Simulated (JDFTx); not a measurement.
# RbAu (Pm-3m) in JDFTx: further runs

The runs below take RbAu through equation of state, with PBEsol.

Everything below comes from runs of JDFTx 1.7.0 (patched build). Logs are shortened: lines on timing, memory, paths and dates and some standing lists are left out, and cuts for length are marked. The log counts tension as positive stress, the text compression.

## Step 1: The structure

The structure is cubic, space group Pm-3m (No. 221). Conventional cell: a = 4.098 Å, b = 4.098 Å, c = 4.098 Å, α = 90.00°, β = 90.00°, γ = 90.00°. Au (site symmetry m-3m) has 8 Rb at 3.55 Å as nearest neighbours. Rb (site symmetry m-3m) is surrounded by 8 Au at 3.55 Å.

## Step 2: Equation of state, PBEsol, 32.35 Å³/atom (volume scaled by 0.94)

RbAu.in reads:

```
lattice \
    4.0143438735     0.0000000000     0.0000000000 \
    0.0000000000     4.0143438735     0.0000000000 \
    0.0000000000     0.0000000000     4.0143438735
latt-scale 1.889726124626 1.889726124626 1.889726124626
coords-type Lattice
ion Au     0.0000000000     0.0000000000     0.0000000000 1
ion Rb     0.5000000000     0.5000000000     0.5000000000 1

ion-species pseudo/Au.upf
ion-species pseudo/Rb.upf
elec-cutoff 38 304
elec-ex-corr gga-PBEsol
kpoint-folding 7 7 7
elec-smearing Fermi 0.0018374661
elec-n-bands 21
electronic-SCF nIterations 100 energyDiffThreshold 1e-09
electronic-minimize nIterations 30 energyDiffThreshold 1e-7
forces-output-coords Cartesian

dump-name run.$VAR
dump End Ecomponents EigStats BandEigs Kpoints Forces Stress ElecDensity Dtot KEdensity
```

Potentials or basis: PseudoDojo-SR-PBEsol-0.4.1-standard with smoothed tails.

The run is started by

```bash
$ jdftx -c 1 -i RbAu.in -o RbAu.out
```

Output:

```text
*************** JDFTx 1.7.0 (patched build) ***************

Input parsed successfully to the following command list (including defaults):
[... the input with its defaults ...]

---------- Setting up symmetries ----------

Found 48 point-group symmetries of the bravais lattice
Found 48 space-group symmetries with basis
Applied RMS atom displacement 0 bohrs to make symmetries exact.

---------- Initializing the Grid ----------
R =
[      7.58601            0            0  ]
[            0      7.58601            0  ]
[            0            0      7.58601  ]
unit cell volume = 436.556
G =
[    0.82826          0          0  ]
[          0    0.82826          0  ]
[          0          0    0.82826  ]
Minimum fftbox size, Smin = [  60  60  60  ]
Chosen fftbox size, S = [  60  60  60  ]

---------- Initializing tighter grid for wavefunction operations ----------
R =
[      7.58601            0            0  ]
[            0      7.58601            0  ]
[            0            0      7.58601  ]
unit cell volume = 436.556
G =
[    0.82826          0          0  ]
[          0    0.82826          0  ]
[          0          0    0.82826  ]
Minimum fftbox size, Smin = [  44  44  44  ]
Chosen fftbox size, S = [  48  48  48  ]

---------- Exchange Correlation functional ----------
Initalized PBEsol GGA exchange.
Initalized PBEsol GGA correlation.

---------- Setting up pseudopotentials ----------
Width of ionic core gaussian charges (only for fluid interactions / plotting) set to 0

Reading pseudopotential file 'pseudo/Au.upf':
  'Au' pseudopotential, 'PBESOL' functional
  Generated using ONCVPSP code by D. R. Hamann
  19 valence electrons, 4 orbitals, 7 projectors, 1001 radial grid points, with lMax = 3
    5S    l: 0   occupation:  2.0   eigenvalue: -3.985004
    5P    l: 1   occupation:  6.0   eigenvalue: -2.197789
    5D    l: 2   occupation: 10.0   eigenvalue: -0.253637
    6S    l: 0   occupation:  1.0   eigenvalue: -0.213166
  Core radius for overlap checks: 1.57 bohrs.

Reading pseudopotential file 'pseudo/Rb.upf':
  'Rb' pseudopotential, 'PBESOL' functional
  Generated using ONCVPSP code by D. R. Hamann
  9 valence electrons, 3 orbitals, 6 projectors, 1001 radial grid points, with lMax = 2
    4S    l: 0   occupation:  2.0   eigenvalue: -1.172517
    4P    l: 1   occupation:  6.0   eigenvalue: -0.587197
    5S    l: 0   occupation:  1.0   eigenvalue: -0.081675
  WARNING: large normalization error in atomic orbital 2s (integral: 0.976098).
  Core radius for overlap checks: 1.85 bohrs.

Initialized 2 species with 2 total atoms.

Folded 1 k-points by 7x7x7 to 343 k-points.

---------- Setting up k-points, bands, fillings ----------
Reduced to 20 k-points under symmetry.
Computing the number of bands and number of electrons
Calculating initial fillings.
nElectrons:  28.000000   nBands: 21   nStates: 20

----- Setting up reduced wavefunction bases (one per k-point) -----
average nbasis = 4884.125 , ideal nbasis = 4884.383

---------- Setting up ewald sum ----------
Optimum gaussian width for ewald sums = 2.696198 bohr.
Real space sum over 1331 unit cells with max indices [  5  5  5  ]
Reciprocal space sum over 2197 terms with max indices [  6  6  6  ]

---------- Allocating electronic variables ----------
Initializing wave functions:  linear combination of atomic orbitals
Note: number of bands (21) exceeds available atomic orbitals (15)
Au pseudo-atom occupations:   s ( 2 1 )  p ( 6 )  d ( 10 )
Rb pseudo-atom occupations:   s ( 2 1 )  p ( 6 )
	FillingsUpdate:  mu: +0.324305628  nElectrons: 28.000000
LCAOMinimize: Iter:   0  F: -162.2496877606162968  |grad|_K:  5.728e-04  alpha:  1.000e+00
	FillingsUpdate:  mu: +0.320923284  nElectrons: 28.000000
LCAOMinimize: Iter:   1  F: -162.2505848415822527  |grad|_K:  9.517e-05  alpha:  6.101e-01  linmin: -6.181e-03  cgtest:  9.220e-02
	FillingsUpdate:  mu: +0.321244326  nElectrons: 28.000000
LCAOMinimize: Iter:   2  F: -162.2506148542109372  |grad|_K:  1.228e-05  alpha:  7.487e-01  linmin: -6.498e-03  cgtest: -1.956e-02
	FillingsUpdate:  mu: +0.321168461  nElectrons: 28.000000
LCAOMinimize: Iter:   3  F: -162.2506153007163334  |grad|_K:  2.131e-06  alpha:  6.670e-01  linmin:  2.616e-04  cgtest: -4.140e-02
	FillingsUpdate:  mu: +0.321173243  nElectrons: 28.000000
LCAOMinimize: Iter:   4  F: -162.2506153176287285  |grad|_K:  1.803e-07  alpha:  8.446e-01  linmin: -1.183e-04  cgtest:  6.718e-03
LCAOMinimize: Converged (|Delta F|<1.000000e-06 for 2 iters).

-------- Electronic minimization -----------
Will mix electronic density at each iteration.
	FillingsUpdate:  mu: +0.321173243  nElectrons: 28.000000
	FillingsUpdate:  mu: +0.298344702  nElectrons: 28.000000
SCF: Cycle:  0   F: -162.266061138747091   dF: -1.545e-02   |Residual|: 6.163e-02   |deigs|: 2.176e-01
	FillingsUpdate:  mu: +0.291882520  nElectrons: 28.000000
SCF: Cycle:  1   F: -162.277335487081530   dF: -1.127e-02   |Residual|: 2.050e-02   |deigs|: 2.232e-02
	FillingsUpdate:  mu: +0.291146737  nElectrons: 28.000000
SCF: Cycle:  2   F: -162.277415368446384   dF: -7.988e-05   |Residual|: 1.091e-02   |deigs|: 1.846e-03
	FillingsUpdate:  mu: +0.289817222  nElectrons: 28.000000
SCF: Cycle:  3   F: -162.277457954471231   dF: -4.259e-05   |Residual|: 3.223e-03   |deigs|: 1.661e-03
	FillingsUpdate:  mu: +0.289475338  nElectrons: 28.000000
SCF: Cycle:  4   F: -162.277445171505576   dF: +1.278e-05   |Residual|: 4.588e-03   |deigs|: 1.820e-03
	FillingsUpdate:  mu: +0.289505494  nElectrons: 28.000000
SCF: Cycle:  5   F: -162.277467824676762   dF: -2.265e-05   |Residual|: 1.028e-03   |deigs|: 7.635e-04
	FillingsUpdate:  mu: +0.289547552  nElectrons: 28.000000
SCF: Cycle:  6   F: -162.277469432253184   dF: -1.608e-06   |Residual|: 4.372e-04   |deigs|: 1.655e-04
	FillingsUpdate:  mu: +0.289542672  nElectrons: 28.000000
SCF: Cycle:  7   F: -162.277469679136971   dF: -2.469e-07   |Residual|: 2.145e-04   |deigs|: 1.103e-04
	FillingsUpdate:  mu: +0.289538052  nElectrons: 28.000000
SCF: Cycle:  8   F: -162.277469725907849   dF: -4.677e-08   |Residual|: 1.721e-04   |deigs|: 5.725e-05
	FillingsUpdate:  mu: +0.289528429  nElectrons: 28.000000
SCF: Cycle:  9   F: -162.277469756946090   dF: -3.104e-08   |Residual|: 5.652e-05   |deigs|: 8.052e-05
	FillingsUpdate:  mu: +0.289530268  nElectrons: 28.000000
SCF: Cycle: 10   F: -162.277469761510503   dF: -4.564e-09   |Residual|: 2.166e-05   |deigs|: 4.851e-05
	FillingsUpdate:  mu: +0.289530195  nElectrons: 28.000000
SCF: Cycle: 11   F: -162.277469762105852   dF: -5.953e-10   |Residual|: 2.038e-05   |deigs|: 4.375e-05
	FillingsUpdate:  mu: +0.289531231  nElectrons: 28.000000
SCF: Cycle: 12   F: -162.277469762616136   dF: -5.103e-10   |Residual|: 1.437e-05   |deigs|: 8.092e-05
SCF: Converged (|Delta E|<1.000000e-09 for 2 iters).

Setting wave functions to eigenvectors of Hamiltonian

# Stress tensor in Cartesian coordinates [Eh/a0^3]:
[ -3.06952e-06            0            0  ]
[            0 -3.06952e-06            0  ]
[            0            0 -3.06952e-06  ]

# Ionic positions in lattice coordinates:
ion Au   0.000000000000000   0.000000000000000   0.000000000000000 1
ion Rb   0.500000000000000   0.500000000000000   0.500000000000000 1

# Forces in Cartesian coordinates:
force Au  -0.000000000000000  -0.000000000000000  -0.000000000000000 1
force Rb  -0.000000000000000   0.000000000000000   0.000000000000000 1

# Energy components:
   Eewald =     -100.7346080984330001
       EH =       48.0545084202938497
     Eloc =     -140.7305817985599106
      Enl =        1.2815457702570681
      Exc =      -32.1006930060795597
 Exc_core =       12.1962574314649306
       KE =       49.7561015849104820
-------------------------------------
     Etot =     -162.2774696961461416
       TS =        0.0000000664700029
-------------------------------------
        F =     -162.2774697626161355

IonicMinimize: Iter:   0  F: -162.277469762616136  |grad|_K:  1.216e-41
IonicMinimize: Converged (|grad|_K<1.000000e-04).

#--- Lowdin population analysis ---
# oxidation-state Au -0.501
# oxidation-state Rb +0.585

Dumping 'run.eigStats' ...
	eMin: -3.544348 at state 0 ( [ +0.000000 +0.000000 +0.000000 ] spin 0 )
	HOMO: +0.270666 at state 19 ( [ +0.428571 +0.428571 +0.428571 ] spin 0 )
	mu  : +0.289531
	LUMO: +0.307884 at state 3 ( [ +0.000000 +0.000000 +0.428571 ] spin 0 )
	eMax: +0.711696 at state 19 ( [ +0.428571 +0.428571 +0.428571 ] spin 0 )
	HOMO-LUMO gap: +0.037218
	Optical gap  : +0.081541 at state 19 ( [ +0.428571 +0.428571 +0.428571 ] spin 0 )
Done!
[note: mu as printed may lie anywhere between the filled and the empty levels]
```

Run time: 34 s. Hardware: 1 thread of AMD EPYC 9R45 (Zen 5), shared host; peak memory 0.16 GiB.

What came out:

```yaml
Free_energy: -4415.7949 eV
Pressure: 0.1 GPa
Band_gap_on_the_k_mesh: 1.01 eV, indirect (least direct gap 2.22 eV)
Loewdin_charges: Au -0.50; Rb +0.58 e
```

Caveat: spin-orbit coupling is left out, which moves the levels of the heavy elements; an odd mesh through Γ misses points on the zone boundary, where band edges often lie.

## Step 3: Equation of state, PBEsol, 33.03 Å³/atom (volume scaled by 0.96)

Edit RbAu.in of step 2 so:

```diff
@@ -1,5 +1,5 @@
 lattice \
-    4.0143438735     0.0000000000     0.0000000000 \
-    0.0000000000     4.0143438735     0.0000000000 \
-    0.0000000000     0.0000000000     4.0143438735
+    4.0426148322     0.0000000000     0.0000000000 \
+    0.0000000000     4.0426148322     0.0000000000 \
+    0.0000000000     0.0000000000     4.0426148322
 latt-scale 1.889726124626 1.889726124626 1.889726124626
@@ -21,2 +21,2 @@
 dump-name run.$VAR
-dump End Ecomponents EigStats BandEigs Kpoints Forces Stress ElecDensity Dtot KEdensity
+dump End Ecomponents EigStats BandEigs Kpoints Forces Stress
```

Potentials or basis: PseudoDojo-SR-PBEsol-0.4.1-standard with smoothed tails.

The run is started by

```bash
$ jdftx -c 1 -i RbAu.in -o RbAu.out
```

Run time: 33 s. Hardware: 1 thread of AMD EPYC 9R45 (Zen 5), shared host; peak memory 0.16 GiB.

Results (log left out):

| Property | Result |
| --- | --- |
| Free energy | -4415.7942 eV |
| Pressure | -0.2 GPa |
| Band gap on the k mesh | 1.02 eV, indirect (least direct gap 2.25 eV) |
| Loewdin charges | Au -0.51; Rb +0.59 e |

Caveat: spin-orbit coupling is left out, which moves the levels of the heavy elements; an odd mesh through Γ misses points on the zone boundary, where band edges often lie.

## Step 4: Equation of state, PBEsol, 33.72 Å³/atom (volume scaled by 0.98)

Edit RbAu.in of step 3 so:

```diff
@@ -1,5 +1,5 @@
 lattice \
-    4.0426148322     0.0000000000     0.0000000000 \
-    0.0000000000     4.0426148322     0.0000000000 \
-    0.0000000000     0.0000000000     4.0426148322
+    4.0704958156     0.0000000000     0.0000000000 \
+    0.0000000000     4.0704958156     0.0000000000 \
+    0.0000000000     0.0000000000     4.0704958156
 latt-scale 1.889726124626 1.889726124626 1.889726124626
```

The run is started by

```bash
$ jdftx -c 1 -i RbAu.in -o RbAu.out
```

Run time: 36 s. Hardware: 1 thread of AMD EPYC 9R45 (Zen 5), shared host; peak memory 0.17 GiB.

Results (log left out):

| Quantity | Value |
| --- | --- |
| Free energy | -4415.7908 eV |
| Pressure | -0.5 GPa |
| Band gap on the k mesh | 1.04 eV, indirect (least direct gap 2.29 eV) |
| Loewdin charges | Au -0.51; Rb +0.59 e |

Caveat: spin-orbit coupling is left out, which moves the levels of the heavy elements; an odd mesh through Γ misses points on the zone boundary, where band edges often lie.

## Step 5: Equation of state, PBEsol, 34.41 Å³/atom

Edit RbAu.in of step 4 so:

```diff
@@ -1,5 +1,5 @@
 lattice \
-    4.0704958156     0.0000000000     0.0000000000 \
-    0.0000000000     4.0704958156     0.0000000000 \
-    0.0000000000     0.0000000000     4.0704958156
+    4.0980000000     0.0000000000     0.0000000000 \
+    0.0000000000     4.0980000000     0.0000000000 \
+    0.0000000000     0.0000000000     4.0980000000
 latt-scale 1.889726124626 1.889726124626 1.889726124626
```

The run is started by

```bash
$ jdftx -c 1 -i RbAu.in -o RbAu.out
```

It took 34 s on 1 thread of AMD EPYC 9R45 (Zen 5), shared host; peak memory 0.17 GiB.

Results (log left out):

* Free energy: -4415.7850 eV
* Pressure: -0.8 GPa
* Band gap on the k mesh: 1.05 eV, indirect (least direct gap 2.32 eV)
* Loewdin charges: Au -0.52; Rb +0.59 e

Caveat: spin-orbit coupling is left out, which moves the levels of the heavy elements; an odd mesh through Γ misses points on the zone boundary, where band edges often lie.

## Step 6: Equation of state, PBEsol, 35.10 Å³/atom (volume scaled by 1.02)

Edit RbAu.in of step 5 so:

```diff
@@ -1,5 +1,5 @@
 lattice \
-    4.0980000000     0.0000000000     0.0000000000 \
-    0.0000000000     4.0980000000     0.0000000000 \
-    0.0000000000     0.0000000000     4.0980000000
+    4.1251398638     0.0000000000     0.0000000000 \
+    0.0000000000     4.1251398638     0.0000000000 \
+    0.0000000000     0.0000000000     4.1251398638
 latt-scale 1.889726124626 1.889726124626 1.889726124626
```

Potentials or basis: PseudoDojo-SR-PBEsol-0.4.1-standard with smoothed tails.

The run is started by

```bash
$ jdftx -c 1 -i RbAu.in -o RbAu.out
```

Wall time 38 s (1 thread of AMD EPYC 9R45 (Zen 5), shared host); peak memory 0.17 GiB.

It converged, with:

| Quantity | Value |
| --- | --- |
| Free energy | -4415.7771 eV |
| Pressure | -1.0 GPa |
| Band gap on the k mesh | 1.07 eV, indirect (least direct gap 2.34 eV) |
| Loewdin charges | Au -0.52; Rb +0.59 e |

Caveat: spin-orbit coupling is left out, which moves the levels of the heavy elements; an odd mesh through Γ misses points on the zone boundary, where band edges often lie.

## Step 7: Equation of state, PBEsol, 35.79 Å³/atom (volume scaled by 1.04)

Edit RbAu.in of step 6 so:

```diff
@@ -1,5 +1,5 @@
 lattice \
-    4.1251398638     0.0000000000     0.0000000000 \
-    0.0000000000     4.1251398638     0.0000000000 \
-    0.0000000000     0.0000000000     4.1251398638
+    4.1519272369     0.0000000000     0.0000000000 \
+    0.0000000000     4.1519272369     0.0000000000 \
+    0.0000000000     0.0000000000     4.1519272369
 latt-scale 1.889726124626 1.889726124626 1.889726124626
```

The run is started by

```bash
$ jdftx -c 1 -i RbAu.in -o RbAu.out
```

Wall time 38 s (1 thread of AMD EPYC 9R45 (Zen 5), shared host); peak memory 0.17 GiB.

The run converged. Its results:

| Property | Result |
| --- | --- |
| Free energy | -4415.7674 eV |
| Pressure | -1.2 GPa |
| Band gap on the k mesh | 1.08 eV, indirect (least direct gap 2.34 eV) |
| Loewdin charges | Au -0.53; Rb +0.60 e |

Caveat: spin-orbit coupling is left out, which moves the levels of the heavy elements; an odd mesh through Γ misses points on the zone boundary, where band edges often lie.

## Step 8: Equation of state, PBEsol, 36.47 Å³/atom (volume scaled by 1.06)

Edit RbAu.in of step 7 so:

```diff
@@ -1,5 +1,5 @@
 lattice \
-    4.1519272369     0.0000000000     0.0000000000 \
-    0.0000000000     4.1519272369     0.0000000000 \
-    0.0000000000     0.0000000000     4.1519272369
+    4.1783733463     0.0000000000     0.0000000000 \
+    0.0000000000     4.1783733463     0.0000000000 \
+    0.0000000000     0.0000000000     4.1783733463
 latt-scale 1.889726124626 1.889726124626 1.889726124626
```

The run is started by

```bash
$ jdftx -c 1 -i RbAu.in -o RbAu.out
```

Wall time 39 s (1 thread of AMD EPYC 9R45 (Zen 5), shared host); peak memory 0.18 GiB.

It converged, with:

```
Free energy            : -4415.7561 eV
Pressure               : -1.4 GPa
Band gap on the k mesh : 1.10 eV, indirect (least direct gap 2.35 eV)
Loewdin charges        : Au -0.53; Rb +0.60 e
```

Caveat: spin-orbit coupling is left out, which moves the levels of the heavy elements; an odd mesh through Γ misses points on the zone boundary, where band edges often lie.

## Step 9: Equation of state, PBEsol

Potentials or basis: PseudoDojo-SR-PBEsol-0.4.1-standard with smoothed tails.

This step only gathers the single runs of the series.

What came out:

```yaml
Equilibrium_volume: 32.52 Å³/atom
Bulk_modulus: 16.3 GPa
Pressure_derivative_of_the_bulk_modulus: 5.0
```

Energy against volume, from the lowest point:
| volume (Å³/atom) | energy (meV/atom) |
| --- | --- |
| 32.345 | 0.00 |
| 33.034 | 0.36 |
| 33.722 | 2.06 |
| 34.410 | 4.95 |
| 35.098 | 8.88 |
| 35.786 | 13.73 |
| 36.475 | 19.38 |

The run has no spin-orbit coupling, so splittings on Au are missing.
